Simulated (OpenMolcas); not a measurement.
# CH6GaN (SMILES [CH3][GaH][NH2]): a chain of runs, part 3 of 3

OpenMolcas 26.06. The steps go on from the part before.

### Step 6. The energy along one coordinate at MC-PDFT[tPBE](2,2)/ANO-RCC-VDZP (DKH2, RICD fitting) (run 5)

Input file step5.input:

```
>>> COPY $CurrDir/step2.RasOrb $Project.RasOrb
>>> ForEach K in (1, 2, 3, 4, 5, 6, 7, 8, 9)

&GATEWAY
 Coord=$CurrDir/point$K.xyz
 Basis=ANO-RCC-VDZP
 Group=NoSym
 RICD

&SEWARD

&RASSCF
 FileOrb=$Project.RasOrb
 Spin=1
 Nactel=2 0 0
 Inactive=24
 Ras2=2
 OrbListing=Nothing
 OrbAppear=Compact

&MCPDFT
 KSDFT=T:PBE
>>> EndDo
```

The run is started by

```console
$ export MOLCAS_MEM=1860
$ pymolcas step5.input > step5.log
```

Output:

```text
--- Start Module: gateway ---

                                              &GATEWAY

                       available to each process: 1.9 GB of memory, 1 thread

++    Symmetry information:
      ---------------------

                    Character Table for C1

                             E
                    a        1  x, y, xy, Rz, z, xz, Ry, yz, Rx, I
--

++    Basis set information:
      ----------------------

      Basis set label: C.ANO-RCC...3S2P1D.

      Electronic valence basis set:
      ------------------
      Associated Effective Charge   6.000000 au
      Associated Actual Charge      6.000000 au
      Nuclear Model: Point charge

      Shell  nPrim  nBasis  Cartesian Spherical Contaminant
         s      14       3        X
         p       9       2        X
         d       4       1                 X

      Basis set label: GA.ANO-RCC...5S4P2D.

      Electronic valence basis set:
      ------------------
      Associated Effective Charge  31.000000 au
      Associated Actual Charge     31.000000 au
      Nuclear Model: Point charge

      Shell  nPrim  nBasis  Cartesian Spherical Contaminant
         s      20       5        X
         p      17       4        X
         d      11       2                 X

      Basis set label: N.ANO-RCC...3S2P1D.

      Electronic valence basis set:
      ------------------
      Associated Effective Charge   7.000000 au
      Associated Actual Charge      7.000000 au
      Nuclear Model: Point charge

      Shell  nPrim  nBasis  Cartesian Spherical Contaminant
         s      14       3        X
         p       9       2        X
         d       4       1                 X

      Basis set label: H.ANO-RCC...2S1P.

      Electronic valence basis set:
      ------------------
      Associated Effective Charge   1.000000 au
      Associated Actual Charge      1.000000 au
      Nuclear Model: Point charge

      Shell  nPrim  nBasis  Cartesian Spherical Contaminant
         s       8       2        X
         p       4       1        X
--

++    Molecular structure info:
      -------------------------

                    ************************************************
                    **** Cartesian Coordinates / bohr, angstrom ****
                    ************************************************

     Center  Label                x              y              z                     x              y              z
        1      C1              -0.319197       1.598699      -2.220636             -0.168912       0.845995      -1.175110
        2      GA2              1.178411      -1.191671      -0.292360              0.623588      -0.630605      -0.154710
        3      N3               0.079346      -1.712668       2.922443              0.041988      -0.906305       1.546490
[... 5 lines of this table left out ...]
        9      H9              -1.249888      -0.661414       3.783024             -0.661412      -0.350005       2.001890

                    ***************************************
                    *    InterNuclear Distances / bohr    *
                    ***************************************

               1 C1            2 GA2           3 N3            4 H4            5 H5            6 H6
    1 C1       0.000000
    2 GA2      3.707727        0.000000
    3 N3       6.129865        3.437199        0.000000
    4 H4       2.065013        4.833305        7.450015        0.000000
[... 4 lines of this table left out ...]
    9 H9       6.482147        4.773526        1.900684        7.873984        7.880019        5.914095

               7 H7            8 H8            9 H9
    7 H7       0.000000
    8 H8       5.708384        0.000000
    9 H9       6.912983        3.146085        0.000000

                    *******************************************
                    *    InterNuclear Distances / angstrom    *
                    *******************************************

               1 C1            2 GA2           3 N3            4 H4            5 H5            6 H6
    1 C1       0.000000
    2 GA2      1.962045        0.000000
    3 N3       3.243785        1.818887        0.000000
    4 H4       1.092758        2.557675        3.942378        0.000000
[... 4 lines of this table left out ...]
    9 H9       3.430204        2.526041        1.005798        4.166733        4.169926        3.129604

               7 H7            8 H8            9 H9
    7 H7       0.000000
    8 H8       3.020747        0.000000
    9 H9       3.658193        1.664836        0.000000

                    **************************************
                    *    Valence Bond Angles / degree    *
                    **************************************
                          Atom centers                 Phi
                      4 H4       1 C1       5 H5       107.17
                      4 H4       1 C1       6 H6       108.46
                      5 H5       1 C1       6 H6       108.47
                      8 H8       3 N3       9 H9       111.72
--

            Nuclear Potential Energy            189.92135969 au

--- Stop Module: gateway /rc=_RC_ALL_IS_WELL_ ---
--- Module gateway spent 5 seconds ---

--- Start Module: seward ---

                                              &SEWARD

                       available to each process: 1.9 GB of memory, 1 thread

[... 133 lines left out ...]
      Convergence after 10 iterations
[... 12 lines left out ...]
      conf/sym  11     Coeff  Weight
[... 14 lines left out ...]
      RASSCF energy for state  1                  -2038.05022006
[... 42 lines left out ...]
      Dipole Moment (debye):
[... 117 lines left out ...]
      Wave function energy weight                0.00
[... 265 lines left out ...]
      Nuclear repulsion energy =  188.63254585
[... 90 lines left out ...]
      printout of CI-coefficients larger than  0.05 for root  1
[... 9 lines left out ...]
      *                                                    Final results                                                     *
[... 19 lines left out ...]
::    RASSCF root number  1 Total energy:  -2038.05952349
[... 91 lines left out ...]
      Spin density orbitals for root   1 are written to the SPDORB.1 file
[... 117 lines left out ...]
      Total MCPDFT energy for state   1                                 -2039.94748044
[... 283 lines left out ...]
      Convergence after  8 iterations
[... 12 lines left out ...]
      conf/sym  11     Coeff  Weight
[... 14 lines left out ...]
      RASSCF energy for state  1                  -2038.05552472
[... 42 lines left out ...]
      Dipole Moment (debye):
[... 117 lines left out ...]
      Wave function energy weight                0.00
[... 265 lines left out ...]
      Nuclear repulsion energy =  186.24342172
[... 90 lines left out ...]
      printout of CI-coefficients larger than  0.05 for root  1
[... 9 lines left out ...]
      *                                                    Final results                                                     *
[... 19 lines left out ...]
::    RASSCF root number  1 Total energy:  -2038.03843432
[... 91 lines left out ...]
      Spin density orbitals for root   1 are written to the SPDORB.1 file
[... 117 lines left out ...]
      Total MCPDFT energy for state   1                                 -2039.92318566
[... 283 lines left out ...]
      Convergence after 10 iterations
[... 12 lines left out ...]
      conf/sym  11     Coeff  Weight
[... 14 lines left out ...]
      RASSCF energy for state  1                  -2038.01054513
[... 42 lines left out ...]
      Dipole Moment (debye):
[... 115 lines left out ...]
      Wave function energy weight                0.00
[... 265 lines left out ...]
      Nuclear repulsion energy =  183.60484519
[... 90 lines left out ...]
      printout of CI-coefficients larger than  0.05 for root  1
[... 9 lines left out ...]
      *                                                    Final results                                                     *
[... 19 lines left out ...]
::    RASSCF root number  1 Total energy:  -2037.98014892
[... 90 lines left out ...]
      Spin density orbitals for root   1 are written to the SPDORB.1 file
[... 117 lines left out ...]
      Total MCPDFT energy for state   1                                 -2039.86080116
[... 283 lines left out ...]
      Convergence after  8 iterations
[... 12 lines left out ...]
      conf/sym  11     Coeff  Weight
[... 14 lines left out ...]
      RASSCF energy for state  1                  -2037.95618867
[... 42 lines left out ...]
      Dipole Moment (debye):
[... 116 lines left out ...]
      Wave function energy weight                0.00
[... 265 lines left out ...]
      Nuclear repulsion energy =  181.34514786
[... 90 lines left out ...]
      printout of CI-coefficients larger than  0.05 for root  1
[... 9 lines left out ...]
      *                                                    Final results                                                     *
[... 19 lines left out ...]
::    RASSCF root number  1 Total energy:  -2037.94231720
[... 89 lines left out ...]
      Spin density orbitals for root   1 are written to the SPDORB.1 file
[... 117 lines left out ...]
      Total MCPDFT energy for state   1                                 -2039.81671904
[... 283 lines left out ...]
      Convergence after  9 iterations
[... 12 lines left out ...]
      conf/sym  11     Coeff  Weight
[... 14 lines left out ...]
      RASSCF energy for state  1                  -2037.93786690
[... 42 lines left out ...]
      Dipole Moment (debye):
[... 26 lines left out ...]
      Total       -0.5365   0.5181  -0.7162   0.1068   0.1069   0.0985  -0.0019   0.2158   0.2085
--

      Natural Bond Order analysis for root number:  1

++    Natural Bond Order analysis
      ---------------------------
      Based on LoProp computed density
      -------------------------------------------------------------------------------------
      Atom A       Atom B       Bond Order
      -------------------------------------------------------------------------------------
      NBO located      0.992 non-bonded electrons on atom C1
      NBO located      1.003 non-bonded electrons on atom GA2
      NBO located      0.996 non-bonded electrons on atom GA2
      NBO located      0.997 non-bonded electrons on atom GA2
      NBO located      0.998 non-bonded electrons on atom GA2
      NBO located      0.998 non-bonded electrons on atom GA2
      NBO located      0.999 non-bonded electrons on atom GA2
      NBO located      0.999 non-bonded electrons on atom GA2
      NBO located      1.000 non-bonded electrons on atom GA2
      NBO located      1.000 non-bonded electrons on atom GA2
      NBO located      1.000 non-bonded electrons on atom GA2
      NBO located      1.000 non-bonded electrons on atom GA2
      NBO located      1.000 non-bonded electrons on atom GA2
      NBO located      1.000 non-bonded electrons on atom GA2
      NBO located      0.997 non-bonded electrons on atom N3
      The remaining   12.423 electrons are to be considered as diffuse
--

--

      Average orbitals are written to the RASORB file
      Natural orbitals for root   1 are written to the RASORB.1 file
      Spin density orbitals for root   1 are written to the SPDORB.1 file

--- Stop Module: rasscf /rc=_RC_ALL_IS_WELL_ ---
--- Module rasscf spent 3 seconds ---

--- Start Module: mcpdft ---

                                              &MCPDFT

                       available to each process: 1.9 GB of memory, 1 thread

 ###############################################################################
 ###    WARNING: Deprecation warning: KSDF should be replaced                ###
 ###    with FUNC keyword                                                    ###
 ###############################################################################

++    Wave function specifications:
      -----------------------------

      Number of closed shell electrons          48
      Number of electrons in active shells       2
      Max number of holes in RAS1 space          0
      Max nr of electrons in RAS3 space          0
      Number of inactive orbitals               24
      Number of active orbitals                  2
      Number of secondary orbitals              59
      Spin quantum number                      0.0
      State symmetry                             1
      Number of CSFs                             3
      Number of RASSCF root(s) available         1
--

++    Orbital specifications:
      -----------------------

      Symmetry species                           1
                                                 a
      Frozen orbitals                            0
      Inactive orbitals                         24
      Active orbitals                            2
      RAS1 orbitals                              0
      RAS2 orbitals                              2
      RAS3 orbitals                              0
      Secondary orbitals                        59
      Deleted orbitals                           0
      Number of basis functions                 85
--

++    MCPDFT specifications:
      ----------------------

      Cholesky decomposition                     On
      Type of calculation                        MC-PDFT
      On-Top Functional                          T:PBE
      Exchange scaling factor                    1.00
      Correlation scaling factor                 1.00
      Wave function energy weight                0.00
--

      Numerical integration parameters
      --------------------------------
      Radial quadrature type:                         MHL
      Size of radial grid:                            75
      Lebedev angular grid:                           29
      Angular grid pruned with the crowding factor:  3.00E+00
                                 and fading factor:  6.00E+00
      Screening threshold for integral computation:   1.00E-11
      Radial quadrature accuracy:                     1.00E-25
      Maximum batch size:                             128
      AO values are stored on disk

++    DFT functional specifications:
      ------------------------------
      Using Libxc version: 6.2.2
      Please cite the following reference:
      S. Lehtola, C. Steigemann, M. J.T. Oliveira, and M. A.L. Marques.,  SoftwareX 7, 1–5 (2018) doi:10.1016/j.softx.2017.11.002

      * Perdew, Burke & Ernzerhof
        - J. P. Perdew, K. Burke, and M. Ernzerhof.,  Phys. Rev. Lett. 77, 3865 (1996) doi:10.1103/PhysRevLett.77.3865
        - J. P. Perdew, K. Burke, and M. Ernzerhof.,  Phys. Rev. Lett. 78, 1396 (1997) doi:10.1103/PhysRevLett.78.1396
      * Perdew, Burke & Ernzerhof
        - J. P. Perdew, K. Burke, and M. Ernzerhof.,  Phys. Rev. Lett. 77, 3865 (1996) doi:10.1103/PhysRevLett.77.3865
        - J. P. Perdew, K. Burke, and M. Ernzerhof.,  Phys. Rev. Lett. 78, 1396 (1997) doi:10.1103/PhysRevLett.78.1396
--
   File JOBOLD not found -- use JOBIPH.
      The MO-coefficients are taken from the file:
      JOBIPH
 Reference MC-SCF energies taken from JOBIPH

++    MC-PDFT RESULTS, STATE 0001
      ---------------------------

      MCSCF reference energy                                            -2037.93786690

      Integrated total density:                                                 50.000
      Integrated alpha density before functional transformation:                25.000
      Integrated  beta density before functional transformation:                25.000
      Integrated alpha density  after functional transformation:                25.977
      Integrated  beta density  after functional transformation:                24.023
      Integrated alpha tau     before functional transformation:                 0.000
      Integrated  beta tau     before functional transformation:                 0.000
      Integrated alpha tau      after functional transformation:                 0.000
      Integrated  beta tau      after functional transformation:                 0.000
      NOTE:
      Densities after transformation are intermediate quantities
      and should not be interpreted as real spin densities

      Exchange energy scaling factor                                          1.000000
      Correlation energy scaling factor                                       1.000000

      Integrated alpha exchange energy                                      -44.505717
      Integrated beta  exchange energy                                      -43.849644
      Integrated  correlation   energy                                       -2.058510

      Nuclear Repulsion energy                                            180.19347480
      CASSCF contribution energy                                        -1949.39823477
      On-top energy                                                       -90.41387145

      Total MCPDFT energy for state   1                                 -2039.81210622
--

::    MCPDFT root number  1 Total energy:  -2039.81210622

--- Stop Module: mcpdft /rc=_RC_ALL_IS_WELL_ ---
--- Module mcpdft spent 2 seconds ---

>>> END FOREACH

.##################.
.# Happy landing! #.
.##################.

    Timing: Wall=136.16 User=121.22 System=10.33
```

Run time: 2.3 min. Hardware: 1 thread of Intel Xeon Platinum 8259CL at 2.50GHz (Skylake/Cascade Lake), shared host; peak memory 0.24 GiB.

The scan, from its lowest point:

```csv
H7–Ga2 (Å),energy (kJ/mol)
1.410,17.8
1.566,0.0
1.723,14.8
1.958,63.8
2.271,141.5
2.663,227.6
3.133,299.0
3.759,343.3
4.699,355.4
```

### Step 7. Results

This closing draws on all 3 parts.

```
                                                         quantity           value
                               run 1, HF/ANO-RCC-MB: total energy  -2037.87364 Eh
                              run 1, HF/ANO-RCC-MB: dipole moment          0.97 D
                                run 1, HF/ANO-RCC-MB: HOMO energy       -11.06 eV
                                run 1, HF/ANO-RCC-MB: LUMO energy         2.75 eV
                              run 1, HF/ANO-RCC-MB: HOMO–LUMO gap        13.81 eV
                    run 2, CASSCF(2,2)/ANO-RCC-VDZP: total energy  -2038.05953 Eh
  run 2, CASSCF(2,2)/ANO-RCC-VDZP: dipole moment (CASSCF density)          0.42 D
       run 3, CASPT2(2,2)/ANO-RCC-VDZP: lowest energy of the scan  -2038.67038 Eh
    run 4, SC-NEVPT2(2,2)/ANO-RCC-VDZP: lowest energy of the scan  -2038.66548 Eh
run 5, MC-PDFT[tPBE](2,2)/ANO-RCC-VDZP: lowest energy of the scan  -2039.94748 Eh
```

In words: Mulliken charges (run 2, CASSCF(2,2)/ANO-RCC-VDZP) run from -0.56 on N3 to +1.17 on Ga2.
